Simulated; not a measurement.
# FeGe2 (I4/mcm): magnetic orders compared, part 3 of 4

Which of a few magnetic orders of FeGe2 (I4/mcm) is lowest at one geometry?

DFT r²SCAN, scalar-relativistic, plane waves, PAW. The steps go on from the part before.

### Step 4. Antiferromagnetic, propagation vector (1, 1, 1)

input.yaml reads:

```yaml
crystal:
  lattice:
    - [5.9251590176, 0.0, 0.0]
    - [0.0, 5.9251590176, 0.0]
    - [0.0, 0.0, 4.9071213016]
  atoms:
    - { symbol: Fe, position: [0.0, 0.0, 0.75], spin: 2.5 }
    - { symbol: Fe, position: [0.0, 0.0, 0.25], spin: -2.5 }
    - { symbol: Ge, position: [0.6546405243, 0.1546405243, 0.0] }
    - { symbol: Ge, position: [0.1546405243, 0.3453594757, 0.0] }
    - { symbol: Ge, position: [0.3453594757, 0.1546405243, 0.5] }
    - { symbol: Ge, position: [-0.1546405243, 0.3453594757, 0.5] }
    - { symbol: Fe, position: [0.5, 0.5, 1.25], spin: -2.5 }
    - { symbol: Fe, position: [0.5, 0.5, 0.75], spin: 2.5 }
    - { symbol: Ge, position: [1.1546405243, 0.6546405243, 0.5] }
    - { symbol: Ge, position: [0.6546405243, 0.8453594757, 0.5] }
    - { symbol: Ge, position: [0.8453594757, 0.6546405243, 1.0] }
    - { symbol: Ge, position: [0.3453594757, 0.8453594757, 1.0] }
basis:
  ecutwfc: 500
  ecutrho_ratio: 4
kpoints:
  mp_grid: { grid: [6, 6, 6] }
hamiltonian:
  xc: r2scan
scf:
  occupations: { method: gaussian, width: 0.05 }
  lower_state_search: "off"
output:
  forces: true
  stress: true
  eigenvalues: true
  populations: true
magnetization:
  spin_polarized: true
```

Launch:

```sh
> dft run input.yaml --threads 4 --pin off --max-ram 10240MiB --backend cpu --events-out ev --progress --plain --runs-dir out
```

What it wrote:

```text
Warning: RAYON_NUM_THREADS=4 ignored (pool sized by the plan → 4); use --threads N
Engine: dft, aarch64-unknown-linux-gnu
Pseudopotentials: kind: paw
Pseudopotential: Fe, paw, valence charge 16, recommended cutoff 500 eV (meta_gga), Fe.paw
Pseudopotential: Ge, paw, valence charge 14, recommended cutoff 500 eV (meta_gga), Ge.paw
Functional definition: r2SCAN
  parameter k0 = 0.174
  parameter k1 = 0.065
  parameter a1 = 4.9479
  exchange = r2scan_x(k0 = k0, k1 = k1, a1 = a1)
  correlation = r2scan_c
Crystal: 12 atoms, lattice volume = 172.277 Å³
Basis set: ecut = 500 eV, 4333 PW (Γ), exchange–correlation on 180×180×144 points (64 copies of the dense FFT grid, shifted against one another)
Bands: 112, of which v1, the nominal top of the filled ones, is band 88 counted from 1 (87 counted from 0)
Symmetry: 16 space group operations
Space group: P4/nbm (ITA 125), of the structure as read, at distance tolerance 5.6e-5 Å
Magnetic group: BNS 125.374 (UNI 1034), of the structure as read, at distance tolerance 5.6e-5 Å
k-points: 40 of 216
Non-local potential: Fe, projectors of the file, l = 0: 3, l = 1: 2, l = 2: 3, l = 3: 1
Non-local potential: Ge, projectors of the file, l = 0: 2, l = 1: 2, l = 2: 3, l = 3: 1
PAW form: soft (Blöchl's): semilocal exchange-correlation on the pseudo side does not see the compensation charge
PAW frozen core: Fe, regenerated for the run's functional (the file was generated under x = pbe(κ = 0.804, μ = 0.2195149727645171), c = pbe(β = 0.06672455060314922))
PAW frozen core: Ge, regenerated for the run's functional (the file was generated under x = pbe(κ = 0.804, μ = 0.2195149727645171), c = pbe(β = 0.06672455060314922))
PAW one-centre angular grid: Fe, 590 points (default); XC on 160 Gauss nodes
PAW one-centre angular grid: Ge, 590 points (default); XC on 160 Gauss nodes
Initial density: superposition of atomic densities (chi_scale 0.1, normalization cell)
Starting moments: Σ|m| = 10 μB on 4 of 12 sites
Starting magnetic order: antiferromagnet; a translation exchanges its spin sublattices: spin-degenerate at every k-point
Initial wavefunctions: pseudopotential atomic-orbital guess
Functional: x = r2scan, c = r2scan; τ floored in thin density (d = 2e-4 eV/Å³)
the translation (0.5, 0.5, 0.5) carries every atom to within crystal.symmetry.tolerance of an atom of its element with the starting moment reversed, but both spin channels are solved: the dense FFT box has an odd point count along it
SCF iter   1: F=-52322.736851 eV  HF=-52366.927148 eV  |F-HF|=4.42e1  |Δ(HF+E_count)|=         —  Δρ=8.27e-2 (↑8.27e-2 ↓8.27e-2)  dr2=4.89e1  dr2_τ=3.80e-1  dr2_m=4.07e0  M=0.000 μB ∫|m|=6.200 μB  β_m=0.30  ethr=3.10e-3  ⟨swp⟩=4.6  Hψ=27530  notcnv=0  defer=356
preconditioner: auto → Kerker (q_TF=auto, 2.738 Å⁻¹)  [metal: Δε(μ)=0.017 eV  Ē_g=19.603 eV  σ=0.050 eV  W_gap=0.19  n_scr=64 (ndim 8)  ℏωp=33.9 eV  f_vac=0.000  D(μ)=8.82/eV (n_scr^D=84)]
spin=Collinear: Kerker preconditioning applied to the charge; magnetization (m = ρ↑ − ρ↓) channel mixes plain (no charge-response kernel on spin).
SCF iter   2: F=-52360.455197 eV  HF=-52363.683214 eV  |F-HF|=3.23e0  |Δ(HF+E_count)|=    3.24e0  Δρ=4.32e-2 (↑4.32e-2 ↓4.32e-2)  dr2=5.30e0  dr2_τ=4.34e-2  dr2_m=7.45e-1  M=0.000 μB ∫|m|=7.661 μB  β_m=0.30  ethr=3.10e-3  ⟨swp⟩=3.0  Hψ=18458  notcnv=0  defer=1336  κ⁻¹=1.0e0(r=1)
SCF iter   3: F=-52361.396785 eV  HF=-52363.595501 eV  |F-HF|=2.20e0  |Δ(HF+E_count)|=   8.77e-2  Δρ=2.55e-2 (↑2.55e-2 ↓2.55e-2)  dr2=3.73e0  dr2_τ=2.76e-2  dr2_m=6.64e-1  M=-0.000 μB ∫|m|=7.225 μB  β_m=0.30  ethr=3.01e-3  ⟨swp⟩=2.6  Hψ=12670  notcnv=0  defer=1292  κ⁻¹=2.4e-3(r=2)
SCF iter   4: F=-52363.035115 eV  HF=-52363.355406 eV  |F-HF|=3.20e-1  |Δ(HF+E_count)|=   2.40e-1  Δρ=1.34e-2 (↑1.34e-2 ↓1.34e-2)  dr2=7.10e-1  dr2_τ=1.60e-2  dr2_m=1.46e-1  M=0.001 μB ∫|m|=7.719 μB  β_m=1.00  ethr=2.12e-3  ⟨swp⟩=3.0  Hψ=11505  notcnv=0  defer=1292  κ⁻¹=1.6e-5(r=3)
SCF iter   5: F=-52363.540412 eV  HF=-52363.503700 eV  |F-HF|=3.67e-2  |Δ(HF+E_count)|=   1.48e-1  Δρ=4.90e-3 (↑4.70e-3 ↓4.90e-3)  dr2=5.00e-2  dr2_τ=7.36e-4  dr2_m=1.99e-2  M=-0.005 μB ∫|m|=7.693 μB  β_m=0.30  ethr=4.03e-4  ⟨swp⟩=2.1  Hψ=12561  notcnv=0  defer=1282  κ⁻¹=1.5e-5(r=4)
SCF iter   6: F=-52363.489358 eV  HF=-52363.542847 eV  |F-HF|=5.35e-2  |Δ(HF+E_count)|=   3.91e-2  Δρ=6.60e-3 (↑6.60e-3 ↓5.53e-3)  dr2=1.40e-1  dr2_τ=1.03e-3  dr2_m=3.02e-2  M=0.022 μB ∫|m|=7.578 μB  β_m=0.30  ethr=2.84e-5  ⟨swp⟩=2.0  Hψ=15606  notcnv=0  defer=1274
Mixer restart at iter 6: flushing history
spin-set hold released at iteration 6 (site moments contracting): the magnetisation degrees of freedom join the quasi-Newton model from the next iteration; the mixer history was flushed
SCF iter   7: F=-52363.591608 eV  HF=-52363.567593 eV  |F-HF|=2.40e-2  |Δ(HF+E_count)|=   2.47e-2  Δρ=5.04e-3 (↑3.47e-3 ↓5.04e-3)  dr2=1.33e-2  dr2_τ=4.36e-4  dr2_m=2.55e-2  M=-0.034 μB ∫|m|=7.567 μB  β_m=0.30  ethr=2.84e-5  ⟨swp⟩=2.1  Hψ=12825  notcnv=0  defer=1274  κ⁻¹=1.0e0(r=1)
SCF iter   8: F=-52363.585708 eV  HF=-52363.587170 eV  |F-HF|=1.46e-3  |Δ(HF+E_count)|=   1.96e-2  Δρ=6.03e-3 (↑6.03e-3 ↓3.00e-3)  dr2=4.02e-2  dr2_τ=5.37e-4  dr2_m=2.73e-2  M=0.057 μB ∫|m|=7.498 μB  β_m=0.30  ethr=7.55e-6  ⟨swp⟩=2.0  Hψ=15744  notcnv=0  defer=1281  κ⁻¹=1.1e-1(r=2)
SCF iter   9: F=-52363.613973 eV  HF=-52363.598303 eV  |F-HF|=1.57e-2  |Δ(HF+E_count)|=   1.11e-2  Δρ=4.31e-3 (↑4.26e-3 ↓4.31e-3)  dr2=1.58e-2  dr2_τ=4.45e-4  dr2_m=2.52e-2  M=0.001 μB ∫|m|=7.460 μB  β_m=0.30  ethr=7.55e-6  ⟨swp⟩=1.9  Hψ=9746  notcnv=0  defer=1281  κ⁻¹=8.8e-4(r=3)
[... 8 lines left out ...]
SCF iter  18: F=-52363.660388 eV  HF=-52363.660371 eV  |F-HF|=1.70e-5  |Δ(HF+E_count)|=   1.06e-4  Δρ=6.65e-5 (↑5.58e-5 ↓6.65e-5)  dr2=6.10e-6  dr2_τ=6.65e-8  dr2_m=3.18e-6  M=0.013 μB ∫|m|=6.786 μB  β_m=1.20  ethr=8.86e-9  ⟨swp⟩=2.0  Hψ=14797  notcnv=0  defer=1279  κ⁻¹=3.3e-5(r=8)
SCF iter  19: F=-52363.660410 eV  HF=-52363.660407 eV  |F-HF|=2.95e-6  |Δ(HF+E_count)|=   3.69e-5  Δρ=7.63e-5 (↑7.63e-5 ↓4.84e-5)  dr2=1.24e-5  dr2_τ=8.84e-8  dr2_m=3.82e-6  M=0.017 μB ∫|m|=6.770 μB  β_m=1.20  ethr=3.47e-9  ⟨swp⟩=2.0  Hψ=14819  notcnv=0  defer=1279  κ⁻¹=8.9e-5(r=8)
SCF iter  20: F=-52363.660437 eV  HF=-52363.660433 eV  |F-HF|=4.12e-6  |Δ(HF+E_count)|=   2.54e-5  Δρ=6.91e-5 (↑6.91e-5 ↓5.69e-5)  dr2=1.23e-5  dr2_τ=8.99e-8  dr2_m=4.52e-6  M=0.024 μB ∫|m|=6.746 μB  β_m=1.20  ethr=3.47e-9  ⟨swp⟩=2.6  Hψ=15040  notcnv=0  defer=1279  κ⁻¹=1.4e-4(r=8)
SCF iter  21: F=-52363.660438 eV  HF=-52363.660434 eV  |F-HF|=4.04e-6  |Δ(HF+E_count)|=   1.09e-6  Δρ=7.04e-5 (↑7.04e-5 ↓6.05e-5)  dr2=1.34e-5  dr2_τ=9.62e-8  dr2_m=4.86e-6  M=0.025 μB ∫|m|=6.745 μB  β_m=1.20  ethr=3.47e-9  ⟨swp⟩=1.5  Hψ=7926  notcnv=0  defer=1279  κ⁻¹=1.6e-5(r=8)
SCF iter  22: F=-52363.660436 eV  HF=-52363.660433 eV  |F-HF|=3.26e-6  |Δ(HF+E_count)|=   1.37e-6  Δρ=6.17e-5 (↑5.63e-5 ↓6.17e-5)  dr2=1.14e-5  dr2_τ=8.18e-8  dr2_m=3.80e-6  M=0.022 μB ∫|m|=6.742 μB  β_m=1.20  ethr=3.47e-9  ⟨swp⟩=2.0  Hψ=9391  notcnv=0  defer=1279  κ⁻¹=9.9e-6(r=8)
SCF iter  23: F=-52363.660430 eV  HF=-52363.660427 eV  |F-HF|=2.88e-6  |Δ(HF+E_count)|=   5.94e-6  Δρ=4.18e-5 (↑4.18e-5 ↓3.37e-5)  dr2=4.86e-6  dr2_τ=3.44e-8  dr2_m=1.55e-6  M=0.014 μB ∫|m|=6.746 μB  β_m=1.20  ethr=3.47e-9  ⟨swp⟩=2.0  Hψ=14763  notcnv=0  defer=1279  κ⁻¹=1.4e-5(r=8)
SCF iter  24: F=-52363.660428 eV  HF=-52363.660425 eV  |F-HF|=3.08e-6  |Δ(HF+E_count)|=   1.69e-6  Δρ=2.30e-5 (↑2.05e-5 ↓2.30e-5)  dr2=1.31e-6  dr2_τ=1.61e-8  dr2_m=3.55e-7  M=0.007 μB ∫|m|=6.742 μB  β_m=0.34  ethr=2.76e-9  ⟨swp⟩=2.0  Hψ=14758  notcnv=0  defer=1279  κ⁻¹=1.2e-4(r=8)
SCF iter  25: F=-52363.660428 eV  HF=-52363.660426 eV  |F-HF|=1.49e-6  |Δ(HF+E_count)|=   1.51e-6  Δρ=1.12e-5 (↑1.12e-5 ↓1.09e-5)  dr2=1.27e-7  dr2_τ=4.47e-9  dr2_m=1.23e-7  M=0.001 μB ∫|m|=6.744 μB  β_m=0.83  ethr=7.47e-10  ⟨swp⟩=2.0  Hψ=14777  notcnv=0  defer=1279  κ⁻¹=3.4e-5(r=8)
SCF iter  26: F=-52363.660429 eV  HF=-52363.660428 eV  |F-HF|=3.24e-7  |Δ(HF+E_count)|=   1.78e-6  Δρ=6.22e-6 (↑6.22e-6 ↓5.88e-6)  dr2=5.93e-8  dr2_τ=9.51e-10  dr2_m=1.13e-8  M=-0.000 μB ∫|m|=6.739 μB  β_m=0.32  ethr=5.68e-11  ⟨swp⟩=10.1  Hψ=44482  notcnv=0  κ⁻¹=3.8e-5(r=8)
SCF iter  27: F=-52363.660429 eV  HF=-52363.660429 eV  |F-HF|=3.53e-8  |Δ(HF+E_count)|=   3.73e-7  Δρ=3.76e-6 (↑3.76e-6 ↓3.42e-6)  dr2=2.30e-8  dr2_τ=3.88e-10  dr2_m=5.86e-9  M=0.000 μB ∫|m|=6.739 μB  ethr=3.37e-11  ⟨swp⟩=5.0  Hψ=34774  notcnv=0
SCF 1 converged in 27 iterations: F = -52363.660429 eV  dr2 = 2.30e-8
this state was not tested for a lower state beside it, because the mixer in use, unlike msr1, does not test its closes by its own steps (another_mixer; see scf.mixing.algorithm and scf.lower_state_search)
SCF converged after 27 iterations
Magnetization: 0.0000 μB (88.0000 up, 88.0000 down)
Absolute magnetization: 6.7511 μB (∫|ρ↑−ρ↓|, with the PAW one-centre terms)
Spin contamination: 2.7711 ħ² per cell (⟨S²⟩ above its minimum at these occupations)
Per-site moments (μB) at R_I (Å): [(1.423673175302468, 1.012093768455), (-1.4236670485411682, 1.012093768455), (7.682153616297633e-10, 1.054252193763263), (7.682149476456506e-10, 1.054252193763263), (7.682153955909517e-10, 1.054252193763263), (7.682152974385515e-10, 1.0542521937632632), (-1.4236670485411689, 1.012093768455), (1.4236731753024683, 1.012093768455), (7.682152106270032e-10, 1.0542521937632632), (7.682152973146384e-10, 1.054252193763263), (7.682150660893968e-10, 1.054252193763263), (7.682150875624945e-10, 1.0542521937632632)]
Free energy (F): -52363.660429 eV
Harris-Foulkes:  -52363.660429 eV  (|F-HF|=3.53e-8)
Internal energy: -52363.649121 eV  (E = F + TS)
E sigma→0 (E₀):  -52363.654775 eV
Entropy (-TS):   -0.011307 eV (-0.942 meV/atom)
Fermi energy:    14.968335 eV
--- Per-component energies (eV) ---
  E_band       = -1711.282840
  E_kinetic    = 2308.701657
  E_local      = -25454.175822  (includes V_loc(G=0)·N_el)
  E_nonlocal   = 4236.032015
  E_hartree    = 11108.328418
  E_xc         = -1012.505673
  E_vxc        = -1227.514268  (∫ρ·V_xc dr)
  E_paw        = -21777.366769  (= ΣΔE_a)
  E_vpaw       = -3871.357648  (= ΣTr[D̂ρ^β])
  E_aug_tail   = 0.001162  (compensation charges beyond the density's cutoff)
  E_vtau       = 80.362463  (kinetic-family band-sum trace: ∫τ·v_τ [+ j·A + Jᵃ·Aᵃ] dr)
  E_ewald      = -21762.820084
  E_core_change = -9.844026  (= ΣΔE_core)
  E_smearing   = -0.011307  (= −TS)
  E_closure    = -0.000000  (closes the sum)
  Σ components = -52363.660429   (vs F -52363.660429, Δ=0.00e0)
--- Forces (eV/Å), atoms counted from 1 ---
  atom   1  Fe     0.00000000     0.00000000     0.00000000
  atom   2  Fe     0.00000000     0.00000000     0.00000000
  atom   3  Ge     0.13679276     0.13679276    -0.00000024
  atom   4  Ge     0.13679276    -0.13679276    -0.00000024
  atom   5  Ge    -0.13679276     0.13679276     0.00000024
  atom   6  Ge    -0.13679276    -0.13679276     0.00000024
  atom   7  Fe     0.00000000     0.00000000    -0.00000000
  atom   8  Fe     0.00000000     0.00000000     0.00000000
  atom   9  Ge     0.13679276     0.13679276     0.00000024
  atom  10  Ge     0.13679276    -0.13679276     0.00000024
  atom  11  Ge    -0.13679276     0.13679276    -0.00000024
  atom  12  Ge    -0.13679276    -0.13679276    -0.00000024
  max |Σ_I F_I| component: 2.22e-16 eV/Å
--- Stress (GPa, compression-positive) ---
       -3.660914       0.000000       0.000000
        0.000000      -3.660914       0.000000
        0.000000       0.000000       3.166879
  P = ⅓ Tr σ = -1.3850 GPa (-13.850 kbar)
--- Band table (eV; the first three rows and the last of 80) ---
  k-point 0 ↑: bands = ["-76.2537", "-76.2537", "-74.1314", "-74.1314", "-41.3006", "-41.3005", "-40.8340", "-40.8340", "-40.8335", "-40.8335", "-38.9170", "-38.9170", "-38.9164", "-38.9164", "-38.8323", "-38.8321", "-10.4778", "-10.4749", "-10.4701", "-10.4506", "-10.4359", "-10.4274", "-10.4255", "-10.4087", "-10.3950", "-10.3950", "-10.3905", "-10.3905", "-10.3775", "-10.3775", "-10.3632", "-10.3632", "-10.3626", "-10.3577", "-10.3483", "-10.3483", "-10.3449", "-10.3360", "-10.3344", "-10.3344", "-10.3138", "-10.3132", "-10.3114", "-10.3114", "-10.3106", "-10.3097", "-10.3047", "-10.3042", "-10.3042", "-10.2972", "-10.2854", "-10.2674", "-10.2674", "-10.2655", "-10.2649", "-10.2649", "0.7941", "4.3542", "4.9114", "4.9114", "6.4878", "7.2850", "7.8012", "8.2456", "8.3998", "8.3998", "10.5688", "10.5688", "10.8355", "10.8739", "10.9670", "10.9670", "11.5507", "12.2436", "12.2643", "12.4044", "12.4044", "12.4607", "12.6948", "12.8778", "12.8795", "13.7873", "14.0751", "14.1068", "14.1091", "14.1091", "14.2707", "14.9305", "14.9305", "15.1509", "15.8597", "15.9965", "16.0166", "16.1313", "16.5166", "16.5166", "17.8122", "17.8122", "18.6618", "18.6719", "18.6719", "19.7956", "20.6346", "20.6603", "20.6603", "21.0798", "21.0798", "21.8280", "22.2787", "22.4520", "23.8204", "24.9203"]
  k-point 1 ↑: bands = ["-76.2537", "-76.2537", "-74.1315", "-74.1315", "-41.2983", "-41.2982", "-40.8340", "-40.8340", "-40.8335", "-40.8335", "-38.9171", "-38.9171", "-38.9165", "-38.9165", "-38.8351", "-38.8350", "-10.4759", "-10.4707", "-10.4657", "-10.4522", "-10.4495", "-10.4310", "-10.4233", "-10.4035", "-10.4035", "-10.4014", "-10.3887", "-10.3887", "-10.3751", "-10.3751", "-10.3592", "-10.3578", "-10.3524", "-10.3524", "-10.3479", "-10.3479", "-10.3454", "-10.3439", "-10.3439", "-10.3339", "-10.3242", "-10.3164", "-10.3073", "-10.3068", "-10.3068", "-10.3052", "-10.3052", "-10.3050", "-10.3047", "-10.2976", "-10.2839", "-10.2680", "-10.2680", "-10.2668", "-10.2651", "-10.2651", "0.9777", "4.5266", "5.0646", "5.0646", "5.2397", "7.2323", "8.0106", "8.0240", "8.0240", "9.7029", "9.7307", "10.4949", "10.4949", "11.0153", "11.0153", "11.0831", "11.7988", "12.1275", "12.2967", "12.3827", "12.5080", "12.5080", "12.7396", "12.8076", "12.8974", "14.0444", "14.0456", "14.1651", "14.2406", "14.3710", "14.3710", "14.8077", "14.8077", "15.3012", "15.4826", "15.7838", "16.1409", "16.3046", "16.5976", "16.5976", "16.9773", "16.9773", "19.1563", "20.1436", "20.1436", "20.6012", "20.6841", "20.9026", "20.9026", "21.2277", "21.2277", "21.7087", "22.2698", "22.5662", "23.2504", "24.6382"]
  k-point 2 ↑: bands = ["-76.2536", "-76.2536", "-74.1316", "-74.1315", "-41.2937", "-41.2936", "-40.8339", "-40.8339", "-40.8334", "-40.8334", "-38.9172", "-38.9172", "-38.9165", "-38.9165", "-38.8408", "-38.8406", "-10.4736", "-10.4705", "-10.4663", "-10.4570", "-10.4404", "-10.4354", "-10.4257", "-10.4064", "-10.4064", "-10.3987", "-10.3987", "-10.3815", "-10.3711", "-10.3603", "-10.3603", "-10.3579", "-10.3579", "-10.3559", "-10.3539", "-10.3539", "-10.3498", "-10.3381", "-10.3291", "-10.3291", "-10.3258", "-10.3251", "-10.3139", "-10.3139", "-10.3139", "-10.3017", "-10.3017", "-10.3001", "-10.2978", "-10.2928", "-10.2802", "-10.2704", "-10.2684", "-10.2684", "-10.2659", "-10.2659", "1.5270", "3.6938", "5.0337", "5.5159", "5.5159", "6.7377", "7.1588", "7.1588", "8.6237", "9.1974", "10.5134", "10.5134", "10.6718", "10.8293", "11.1326", "11.1326", "11.5529", "11.8606", "12.4188", "12.6422", "12.6422", "12.6730", "12.9301", "13.1218", "13.2969", "13.9139", "13.9848", "14.0945", "14.0945", "14.1768", "14.2838", "14.6339", "14.9057", "14.9057", "15.4031", "15.7474", "15.9012", "15.9012", "16.3760", "17.5187", "18.1986", "18.1986", "19.4913", "20.1805", "20.8263", "21.1270", "21.1270", "21.4356", "21.4823", "21.4823", "22.0077", "22.0077", "22.6245", "22.8079", "23.9465", "24.3612"]
  k-point 39 ↓: bands = ["-76.2535", "-76.2535", "-74.1316", "-74.1316", "-41.2913", "-41.2913", "-40.8339", "-40.8339", "-40.8333", "-40.8333", "-38.9173", "-38.9173", "-38.9165", "-38.9165", "-38.8435", "-38.8435", "-10.4690", "-10.4690", "-10.4664", "-10.4664", "-10.4256", "-10.4256", "-10.4193", "-10.4193", "-10.4038", "-10.4038", "-10.4035", "-10.4035", "-10.3689", "-10.3689", "-10.3670", "-10.3670", "-10.3477", "-10.3477", "-10.3454", "-10.3454", "-10.3443", "-10.3443", "-10.3438", "-10.3438", "-10.3162", "-10.3162", "-10.3134", "-10.3134", "-10.3110", "-10.3110", "-10.3102", "-10.3102", "-10.2863", "-10.2863", "-10.2859", "-10.2859", "-10.2569", "-10.2569", "-10.2563", "-10.2563", "3.9879", "3.9879", "4.0842", "4.0842", "5.2410", "5.2410", "5.3202", "5.3202", "11.2697", "11.2697", "11.3262", "11.3262", "11.6852", "11.6852", "11.8053", "11.8053", "12.2755", "12.2755", "12.5484", "12.5484", "12.5719", "12.5719", "12.8709", "12.8709", "12.9551", "12.9551", "13.5896", "13.5896", "13.8238", "13.8238", "14.9006", "14.9006", "15.8268", "15.8268", "16.0185", "16.0185", "16.6357", "16.6357", "17.4200", "17.4200", "18.1314", "18.1314", "18.3599", "18.3599", "18.6156", "18.6156", "18.7532", "18.7532", "19.9711", "19.9711", "20.1106", "20.1106", "23.2143", "23.2143", "23.3561", "23.3561"]
--- Löwdin populations: 12 sites ---
  site symbol       q [e]    m [muB]
     0     Fe     15.5832     1.4303
     1     Fe     15.5831    -1.4303
     2     Ge     14.1189    -0.0000
     3     Ge     14.1189    -0.0000
     4     Ge     14.1189    -0.0000
     5     Ge     14.1189    -0.0000
     6     Fe     15.5831    -1.4303
     7     Fe     15.5832     1.4303
     8     Ge     14.1189    -0.0000
     9     Ge     14.1189    -0.0000
    10     Ge     14.1189    -0.0000
    11     Ge     14.1189    -0.0000
  spilling = 0.004070 (of n_electrons = 176.000000)
```

Wall time 1.9 min (4 threads of Arm Neoverse V2, shared host); peak memory 2 GiB.

This gives: volume 14.356 Å³/atom, pressure -1.38 GPa, no gap, moments in the atoms' spheres Fe 1.42, -1.42 μB.

In this order, neighbours among magnetic atoms: 0 of 2 parallel, 4 of 4 parallel (shell by shell, nearest first).

[end of part 3 of 4]
